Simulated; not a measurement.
# BPdRu3: what a guessed cell relaxes into, part 2 of 2

Aim: relax a trial structure of BPdRu3 and see where it ends.

DFT PBE, scalar-relativistic, plane waves, PAW. Earlier steps stand in the parts before.

### 4 Spin check on a coarse mesh

input.yaml

```yaml
crystal:
  lattice:
    - [4.054054163, 0.0, 0.0]
    - [0.0, 4.054054163, 0.0]
    - [0.0, 0.0, 4.054054163]
  atoms:
    - { symbol: B, position: [0.0, 0.0, 0.0] }
    - { symbol: Ru, position: [0.5, 0.0, 0.0], spin: 1.0 }
    - { symbol: Ru, position: [0.0, 0.5, 0.0], spin: 1.0 }
    - { symbol: Ru, position: [0.0, 0.0, 0.5], spin: 1.0 }
    - { symbol: Pd, position: [0.5, 0.5, 0.5], spin: 1.0 }
basis:
  ecutwfc: 420
kpoints:
  mp_grid: { grid: [4, 4, 4] }
hamiltonian:
  xc: pbe
scf:
  occupations: { method: gaussian, width: 0.1 }
  lower_state_search: "off"
output:
  forces: true
  stress: true
  eigenvalues: true
  populations: true
magnetization:
  spin_polarized: true
```

On the command line:

```bash
> dft run input.yaml --threads 1 --pin off --max-ram 2560MiB --backend cpu --events-out ev --progress --plain --runs-dir out
```

Log, cut to the lines that bear on the results:

```text
[...]
SCF converged after 18 iterations
Magnetization: -0.0000 μB (34.5000 up, 34.5000 down)
Absolute magnetization: 0.0000 μB (∫|ρ↑−ρ↓|, with the PAW one-centre terms)
Spin contamination: 0.0000 ħ² per cell (⟨S²⟩ above its minimum at these occupations)
Per-site moments (μB) at R_I (Å): [(-3.2345931793688935e-7, 0.8361486711187499), (-3.079705536850912e-6, 0.8361486711187499), (-3.079705536979783e-6, 0.8361486711187499), (-3.0797055367185983e-6, 0.8361486711187499), (-2.211673958516295e-6, 1.1824927908563772)]
Free energy (F): -24763.503165 eV
[...]
E sigma→0 (E₀):  -24763.492603 eV
Entropy (-TS):   -0.021124 eV (-4.225 meV/atom)
Fermi energy:    19.452042 eV
[...]
--- Forces (eV/Å), atoms counted from 1 ---
  atom   1  B     -0.00000000     0.00000000    -0.00000000
  atom   2  Ru     0.00000000    -0.00000000     0.00000000
  atom   3  Ru     0.00000000    -0.00000000     0.00000000
  atom   4  Ru     0.00000000     0.00000000    -0.00000000
  atom   5  Pd     0.00000000    -0.00000000    -0.00000000
[...]
--- Stress (GPa, compression-positive) ---
        0.332801       0.000000       0.000000
        0.000000       0.332801       0.000000
        0.000000      -0.000000       0.332801
  P = ⅓ Tr σ = 0.3328 GPa (3.328 kbar)
--- Band table (eV; the first three rows and the last of 20) ---
[...]
--- Löwdin populations: 5 sites ---
  site symbol       q [e]    m [muB]
     0      B      3.7158    -0.0000
     1     Ru     15.8985    -0.0000
     2     Ru     15.8985    -0.0000
     3     Ru     15.8985    -0.0000
     4     Pd     17.0977    -0.0000
  spilling = 0.007117 (of n_electrons = 69.000000)
```

Wall time 12 s (1 thread of Intel Xeon at 2.70GHz, shared host); peak memory 0.38 GiB.

Per atom:

```tsv
atom	Löwdin electrons
B1	3.72
Ru2	15.90
Ru3	15.90
Ru4	15.90
Pd5	17.10
```

The Löwdin counts miss 0.49 of the 69 electrons, which the atomic orbitals do not span, so they are no charges.

The same cell is solved with trial moments on Pd and Ru. The largest site moment that stays is 0.00 μB and the cell's total 0.00 μB. The workflow keeps spin only above 0.25 μB on a site, so the next run goes without spin.

### 5 Relaxation on the finer mesh

The end of the coarse run is made exact in the group found at a tolerance of 0.06 Å and reduced to its primitive cell.

input.yaml

```yaml
crystal:
  lattice:
    - [4.054054163, 0.0, 0.0]
    - [0.0, 4.054054163, 0.0]
    - [0.0, 0.0, 4.054054163]
  atoms:
    - { symbol: B, position: [0.0, 0.0, 0.0] }
    - { symbol: Ru, position: [0.5, 0.0, 0.0] }
    - { symbol: Ru, position: [0.0, 0.5, 0.0] }
    - { symbol: Ru, position: [0.0, 0.0, 0.5] }
    - { symbol: Pd, position: [0.5, 0.5, 0.5] }
basis:
  ecutwfc: 420
kpoints:
  mp_grid: { grid: [10, 10, 10] }
hamiltonian:
  xc: pbe
scf:
  occupations: { method: gaussian, width: 0.1 }
output:
  forces: true
  stress: true
  eigenvalues: true
relax:
  adjacent_minimum: "off"
  f_tol: 0.01
  max_steps: 80
  cell: { stress_tol: 0.05 }
```

On the command line:

```bash
> dft run input.yaml --threads 1 --pin off --max-ram 2560MiB --backend cpu --events-out ev --progress --plain --runs-dir out
```

Log, cut to the lines that bear on the results:

```text
Warning: RAYON_NUM_THREADS=1 ignored (pool sized by the plan → 1); use --threads N
[...]
[... 5 set-up lines as earlier in the session ...]
[...]
Crystal: 5 atoms, lattice volume = 66.630 Å³
Basis set: ecut = 420 eV, 1309 PW (Γ), exchange–correlation on 60×60×60 points (8 copies of the dense FFT grid, shifted against one another)
Bands: 42, of which v1, the nominal top of the filled ones, is band 35 counted from 1 (34 counted from 0)
[... 1 set-up line as earlier in the session ...]
Space group: Pm-3m (ITA 221), of the structure as read, at distance tolerance 4.1e-5 Å
k-points: 56 of 1000
[...]
  atom   3  Ru     0.00000000    -0.00000000    -0.00000000
  atom   4  Ru     0.00000000     0.00000000    -0.00000000
  atom   5  Pd     0.00000000     0.00000000     0.00000000
[...]
--- Stress (GPa, compression-positive) ---
        0.012314      -0.000000      -0.000000
       -0.000000       0.012314       0.000000
        0.000000       0.000000       0.012314
  P = ⅓ Tr σ = 0.0123 GPa (0.123 kbar)
--- Band table (eV; the first three rows and the last of 56) ---
[...]
--- Relaxed structure (1 steps of the walk, 1 accepted, 1 SCFs on fresh bases) ---
  F+E_penalty+E_count = -24763.53195471 eV   max|allowed force component| = 4.533e-29 eV/Å   (the final SCF, on the basis selected at the relaxed cell)
  cell:  # Å, volume = 66.6298 Å³
    - [4.054054163, 0.0, 0.0]
    - [0.0, 4.054054163, 0.0]
    - [0.0, 0.0, 4.054054163]
  atoms:
    - { symbol: B, position: [0.0, 0.0, 0.0] }
    - { symbol: Ru, position: [0.5, 0.0, 0.0] }
    - { symbol: Ru, position: [0.0, 0.5, 0.0] }
    - { symbol: Ru, position: [0.0, 0.0, 0.5] }
    - { symbol: Pd, position: [0.5, 0.5, 0.5] }
```

Run time: 32 s. Hardware: 1 thread of Intel Xeon at 2.70GHz, shared host; peak memory 0.45 GiB.

Relaxation path:

| step | E - E(step 1) (eV/cell) | largest force component (eV/Å) | pressure (GPa) | volume (Å³) |
| --- | --- | --- | --- | --- |
| 1 | 0.0000 | 0.0000 | 0.01 | 66.63 |
| 2 | 0.0000 | 0.0000 | 0.01 | 66.63 |

Step 1 is the start. Step 2 repeats the geometry before it on a plane-wave basis chosen anew for that cell, so its energy need not be comparable with the rows above.

|  | before | after | change |
| --- | --- | --- | --- |
| a (Å) | 4.054 | 4.054 | 0.0 % |
| b (Å) | 4.054 | 4.054 | 0.0 % |
| c (Å) | 4.054 | 4.054 | 0.0 % |
| volume (Å³/atom) | 13.33 | 13.33 | 0.0 % |
| shortest distance (Å) | 2.027 | 2.027 | 0.0 % |
| space group (0.01 Å) | Pm-3m | Pm-3m | same |

Forces and stress were held to the start's 48 operations: a distortion of lower symmetry was not tested.

### 6 Changed: ecutrho_ratio 6

input.yaml: that of step 5 with these lines changed.

```diff
@@ -13,2 +13,3 @@
   ecutwfc: 420
+  ecutrho_ratio: 6
 kpoints:
@@ -21,8 +22,3 @@
   forces: true
+  eigenvalues: true
   stress: true
-  eigenvalues: true
-relax:
-  adjacent_minimum: "off"
-  f_tol: 0.01
-  max_steps: 80
-  cell: { stress_tol: 0.05 }
```

On the command line:

```bash
> dft run input.yaml --threads 1 --pin off --max-ram 2560MiB --backend cpu --events-out ev --progress --plain --runs-dir out
```

Log, cut to the lines that bear on the results:

```text
Warning: RAYON_NUM_THREADS=1 ignored (pool sized by the plan → 1); use --threads N
[...]
[... 5 set-up lines as earlier in the session ...]
[...]
Crystal: 5 atoms, lattice volume = 66.630 Å³
Basis set: ecut = 420 eV, 1309 PW (Γ), exchange–correlation on 72×72×72 points (8 copies of the dense FFT grid, shifted against one another)
Bands: 42, of which v1, the nominal top of the filled ones, is band 35 counted from 1 (34 counted from 0)
[... 2 set-up lines as earlier in the session ...]
k-points: 56 of 1000
[...]
SCF iter   1: F=—  HF=-24763.537766 eV  |F-HF|=—  |Δ(HF+E_count)|=         —  Δρ=9.49e-3  dr2=6.29e-2  ethr=1.77e-3  ⟨swp⟩=5.3  Hψ=8389  notcnv=0
[...]
SCF iter   6: F=-24763.531938 eV  HF=-24763.531938 eV  |F-HF|=2.02e-8  |Δ(HF+E_count)|=   1.53e-7  Δρ=1.23e-5  dr2=6.56e-8  ethr=1.45e-10  ⟨swp⟩=7.0  Hψ=11009  notcnv=0
[...]
SCF converged after 6 iterations
Free energy (F): -24763.531938 eV
[...]
E sigma→0 (E₀):  -24763.516835 eV
Entropy (-TS):   -0.030207 eV (-6.041 meV/atom)
Fermi energy:    19.432567 eV
[...]
--- Forces (eV/Å), atoms counted from 1 ---
  atom   1  B     -0.00000000    -0.00000000     0.00000000
  atom   2  Ru     0.00000000    -0.00000000     0.00000000
  atom   3  Ru     0.00000000    -0.00000000     0.00000000
  atom   4  Ru     0.00000000     0.00000000    -0.00000000
  atom   5  Pd    -0.00000000     0.00000000     0.00000000
[...]
--- Stress (GPa, compression-positive) ---
        0.011703      -0.000000      -0.000000
        0.000000       0.011703       0.000000
        0.000000       0.000000       0.011703
  P = ⅓ Tr σ = 0.0117 GPa (0.117 kbar)
--- Band table (eV; the first three rows and the last of 56) ---
[...]
```

Run time: 11 s. Hardware: 1 thread of Intel Xeon at 2.70GHz, shared host; peak memory 0.46 GiB.

```tsv
run	ending	energy change	pressure (GPa)	gap (eV)	force (eV/Å)	cycles	time
step 5	converged	0	0.0	0.00	0.00	-	32 s
variant	converged	0.0 meV/atom	0.0	0.00	0.00	6	11 s
```

Changing the numerical grids leaves the energy as it was (0.0 meV/atom).

### 7 What came out

The summary covers parts 1 to 2. Changes of volume or cell count from the first structure of part 1.

| quantity | value |
| --- | --- |
| symmetry at the end (tolerance 0.05 Å) | space group Pm-3m (No. 221) |
| conventional cell | a = 4.054 Å, b = 4.054 Å, c = 4.054 Å, α = 90.00°, β = 90.00°, γ = 90.00° |
| volume | 13.33 Å³/atom |
| energy over the elements | +0.26 eV/atom |
| gap on the mesh | none (metal) |

**Reading.** The space group Pm-3m (No. 221) is kept, and the volume per atom grows by 31.3 % from the first guess. With a positive formation energy it can't be a ground state. No finished test with a distortion of lower symmetry is shown, so the end may be a saddle point. Other magnetic orders were not searched.
